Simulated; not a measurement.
# GeH₂ (singlet): one geometry, many settings at distance Ge1–H3 = 1.750 Å

Aim: run GeH₂ (singlet) at one geometry under a spread of methods and options, and see what each costs and gives.

The runs use an electronic-structure code, Gaussian basis; the settings change from run to run.

17 further runs of the same task are left out: 1 for a mislabelled method, 13 that didn't finish, 3 set aside as unsound or not needed.

## (1) What is computed

The geometry derives from a PBE0/def2-TZVP stationary point (not a proven minimum). One bond is set to the value named and the two fragments are kept rigid. No spin-orbit coupling is included. The filled d shell of Ge may be among the frozen orbitals whatever the setting's name suggests; the logs give the count.

3 atoms, charge 0, spin multiplicity 1.

Atoms are counted from 1 here; the program's logs count them from 0.

Bond lengths: Ge1–H2 1.594 Å, Ge1–H3 1.750 Å. Angles: H2–Ge1–H3 90.6°.

Geometry (Å):

```
Ge    0.0000   -0.0317   -0.0015
H     0.0000    1.0891   -1.1350
H     0.0000    1.1987    1.2429
```

## (2) CASCI(2,3)/STO-3G

in.yaml reads:

```yaml
crystal:
  periodic: [false, false, false]
  atoms:
    - {symbol: Ge, position_ang: [0.000000, -0.031746, -0.001497]}
    - {symbol: H, position_ang: [0.000000, 1.089104, -1.134985]}
    - {symbol: H, position_ang: [0.000000, 1.198728, 1.242864]}
basis:
  gaussian: {orbitals: STO-3G, fitting: {mean_field: def2-universal-jkfit}}
correlation: {active_space: {window: {electrons: 2, orbitals: 3}, fixed_orbitals: true}}
```

Command:

```sh
$ dft run in.yaml --threads 1 --pin off --events-out ev --progress --plain --max-ram 2393MiB
```

Log:

```text
Functional definition: HF
  name "HF"
  cite "Fock, Z. Phys. 61, 126 (1930) doi:10.1007/BF01340294"
  parent pbe
  exchange = exact_x
  correlation = 0
302 factors; integrals over basis functions are off by at most 1.6e-2 eV
mean field evaluation 1: about -55859.3802 eV, gradient 6.0e0 eV
mean field evaluation 2: about -55859.6173 eV, gradient 1.3e0 eV
mean field evaluation 4: about -55859.6311 eV, gradient 6.0e-2 eV
mean field -55859.63117147 eV, -2052.8035825337 hartree, gradient 1.0e-6 eV, S^2 0.000000; 0 other end points of the search recorded, 0 dependent functions left out
reference -55859.63117147 eV, -2052.8035825337 hartree; 17, 17 occupied and 3, 3 virtual orbitals, 302 factors
state -55859.93564409 eV, -2052.8147716959 hartree
Total energy: -55859.93564409 eV, -2052.8147716959 hartree
```

Run time: 0.09 s. Hardware: 1 thread of Intel Xeon Platinum 8488C, shared host.

From the report: 5 determinants; active occupations 1.95, 0.04, 0.01.

## (3) BCCD on RHF/def2-mTZVP

in.yaml reads:

```yaml
crystal:
  periodic: [false, false, false]
  atoms:
    - {symbol: Ge, position_ang: [0.000000, -0.031746, -0.001497]}
    - {symbol: H, position_ang: [0.000000, 1.089104, -1.134985]}
    - {symbol: H, position_ang: [0.000000, 1.198728, 1.242864]}
basis:
  gaussian: {orbitals: def2-mTZVP}
magnetization: {spin_polarized: false}
correlation: {method: bccd, electrons: outside_noble_gas}
output: {forces: true}
```

Launched as before.

Log, shortened:

```text
Functional definition: HF
  name "HF"
  cite "Fock, Z. Phys. 61, 126 (1930) doi:10.1007/BF01340294"
  parent pbe
[...]
412 factors; integrals over basis functions are off by at most 5.2e-4 eV
[...]
mean field -56503.46318498 eV, -2076.4639726250 hartree, gradient 2.4e-6 eV, S^2 0.000000; 1 other end points of the search recorded, 0 dependent functions left out; unrestricted orbitals would lower it
14 core orbitals not correlated: weight in the atoms' cores, before any rotation towards them, 1.000 or more for the frozen orbitals, at most 0.000 for the correlated occupied ones
reference -56503.46318498 eV, -2076.4639726250 hartree; 3, 3 occupied and 25, 25 virtual orbitals, 412 factors
second order -1.96843395 eV of doubles, -0.00000000 eV of singles
cycle   1  -2.41267364 eV  change   -4.4e-1 eV  update   6.5e-2
[...]
cycle  10  -2.64921215 eV  change   -5.2e-6 eV  update   1.8e-6
[...]
Total energy: -56506.11239713 eV, -2076.5613293759 hartree
Atom 0 at     0.000000    -0.031746    -0.001497 Å, force     0.000000     0.848218     1.101055 eV/Å
Atom 1 at     0.000000     1.089104    -1.134985 Å, force     0.000000     0.119383    -0.140969 eV/Å
Atom 2 at     0.000000     1.198728     1.242864 Å, force    -0.000000    -0.967602    -0.960086 eV/Å
Dipole moment:    -0.000000    -0.067021    -0.064191 e Å
```

Wall time 0.78 s (1 thread of Intel Xeon Platinum 8488C, shared host).

From the report: correlation -2.6492 eV; largest double amplitude 0.08.

## (4) CCSDT(Q) on UHF/STO-3G

in.yaml reads:

```yaml
crystal:
  periodic: [false, false, false]
  atoms:
    - {symbol: Ge, position_ang: [0.000000, -0.031746, -0.001497]}
    - {symbol: H, position_ang: [0.000000, 1.089104, -1.134985]}
    - {symbol: H, position_ang: [0.000000, 1.198728, 1.242864]}
basis:
  gaussian: {orbitals: STO-3G, point_charges: [{charge: -0.50, position_ang: [4.512, 0.046, -0.612]}]}
magnetization: {spin_polarized: true, initial_magnetization: 0}
correlation: {method: ccsdt_q, electrons: valence}
output: {forces: true}
```

Same command.

Log, shortened:

```text
Functional definition: HF
  name "HF"
  cite "Fock, Z. Phys. 61, 126 (1930) doi:10.1007/BF01340294"
  parent pbe
[...]
227 factors; integrals over basis functions are off by at most 3.4e-8 eV
[...]
mean field -55859.71883657 eV, -2052.8068041668 hartree, gradient 1.1e-6 eV, S^2 0.127325; 5 other end points of the search recorded, 0 dependent functions left out
determinant -55859.71883657 eV, -2052.8068041668 hartree, with singles and doubles -55861.27398646 eV, -2052.8639548709 hartree
determinant -55857.61481177 eV, -2052.7294826814 hartree, with singles and doubles -55859.43102054 eV, -2052.7962271226 hartree
determinant -55859.70859234 eV, -2052.8064276979 hartree, with singles and doubles -55861.27810041 eV, -2052.8641060560 hartree
determinant -55859.71883657 eV, -2052.8068041668 hartree, with singles and doubles -55861.27768736 eV, -2052.8640908767 hartree
determinant -55859.70859234 eV, -2052.8064276979 hartree, with singles and doubles -55861.27789586 eV, -2052.8640985388 hartree
9 core orbitals not correlated: weight in the atoms' cores, before any rotation towards them, 1.000 or more for the frozen orbitals, at most 0.000 for the correlated occupied ones
reference -55859.70859234 eV, -2052.8064276979 hartree; 8, 8 occupied and 3, 3 virtual orbitals, 227 factors
second order -0.98223718 eV of doubles, -0.00000000 eV of singles
cycle   1  -1.32652278 eV  change   -3.4e-1 eV  update   6.2e-2
[...]
cycle  14  -1.57488702 eV  change   -4.4e-7 eV  update   1.1e-6
perturbative correction -0.00118484 eV, -0.0000435422 hartree
[...]
Total energy: -55861.28466420 eV, -2052.8643472705 hartree
Atom 0 at     0.000000    -0.031746    -0.001497 Å, force     0.042869     2.967842     1.011214 eV/Å
Atom 1 at     0.000000     1.089104    -1.134985 Å, force     0.000897    -0.978709     1.040097 eV/Å
Atom 2 at     0.000000     1.198728     1.242864 Å, force     0.012032    -1.991676    -2.061953 eV/Å
Dipole moment:     0.048426     0.004848    -0.046396 e Å
```

It took 7 s on 1 thread of Intel Xeon Platinum 8488C, shared host.

From the report: ⟨S²⟩ of the determinant 0.000 (pure singlet: 0.00); correlation -1.5761 eV; T1 0.006; largest double amplitude 0.11.

## (5) BCCD(T) on RHF/cc-pVTZ-DK

in.yaml reads:

```yaml
crystal:
  periodic: [false, false, false]
  atoms:
    - {symbol: Ge, position_ang: [0.000000, -0.031746, -0.001497]}
    - {symbol: H, position_ang: [0.000000, 1.089104, -1.134985]}
    - {symbol: H, position_ang: [0.000000, 1.198728, 1.242864]}
basis:
  gaussian: {orbitals: cc-pVTZ-DK}
magnetization: {spin_polarized: false}
correlation: {method: bccd_t, electrons: outside_noble_gas}
accuracy: high
output: {forces: true}
```

The command is unchanged.

Log, shortened:

```text
Functional definition: HF
  name "HF"
  cite "Fock, Z. Phys. 61, 126 (1930) doi:10.1007/BF01340294"
  parent pbe
[...]
1042 factors; integrals over basis functions are off by at most 4.6e-9 eV
[...]
mean field -57095.23411909 eV, -2098.2111533370 hartree, gradient 1.1e-8 eV, S^2 0.000000; 0 other end points of the search recorded, 0 dependent functions left out; unrestricted orbitals would lower it
14 core orbitals not correlated: weight in the atoms' cores, before any rotation towards them, 1.000 or more for the frozen orbitals, at most 0.000 for the correlated occupied ones
reference -57095.23411909 eV, -2098.2111533370 hartree; 3, 3 occupied and 54, 54 virtual orbitals, 1042 factors
second order -2.82670461 eV of doubles, -0.00000000 eV of singles
cycle   1  -3.30387135 eV  change   -4.8e-1 eV  update   6.1e-2
[...]
cycle  20  -3.52183247 eV  change  -5.3e-10 eV  update  7.1e-10
perturbative correction -0.09492402 eV, -0.0034883934 hartree
[...]
Total energy: -57098.85087558 eV, -2098.3440666865 hartree
Relativity: scalar
Atom 0 at     0.000000    -0.031746    -0.001497 Å, force     0.000000     1.045923     1.071603 eV/Å
Atom 1 at     0.000000     1.089104    -1.134985 Å, force    -0.000000     0.006349    -0.018029 eV/Å
Atom 2 at     0.000000     1.198728     1.242864 Å, force     0.000000    -1.052272    -1.053574 eV/Å
Dipole moment:     0.000000    -0.099389    -0.066538 e Å
```

Run time: 11 s. Hardware: 1 thread of Intel Xeon Platinum 8488C, shared host; peak memory 0.35 GiB.

From the report: correlation -3.6168 eV; largest double amplitude 0.08.

## (6) All runs side by side

| level | correlated | functions | energy (eV) | time |
| --- | --- | --- | --- | --- |
| CASCI(2,3)/STO-3G |  | 20 | -55859.9356 | 0.09 s |
| BCCD on RHF/def2-mTZVP | outside noble gas | 42 | -56506.1124 | 0.78 s |
| CCSDT(Q) on UHF/STO-3G (beside a point charge) | valence | 20 | -55861.2847 | 7 s |
| BCCD(T) on RHF/cc-pVTZ-DK | outside noble gas | 71 | -57098.8509 | 11 s |

## (7) Results

| quantity | value |
| --- | --- |
| runs | 4 |
| quickest | CASCI(2,3)/STO-3G, 0.09 s |
| slowest | BCCD(T) on RHF/cc-pVTZ-DK, 11 s |

What this shows: Total energies in different bases, with other cores or another treatment of relativity can't be set against each other. BCCD(T) on RHF/cc-pVTZ-DK took 117 times as long as CASCI(2,3)/STO-3G; the jobs differ in more than the method.
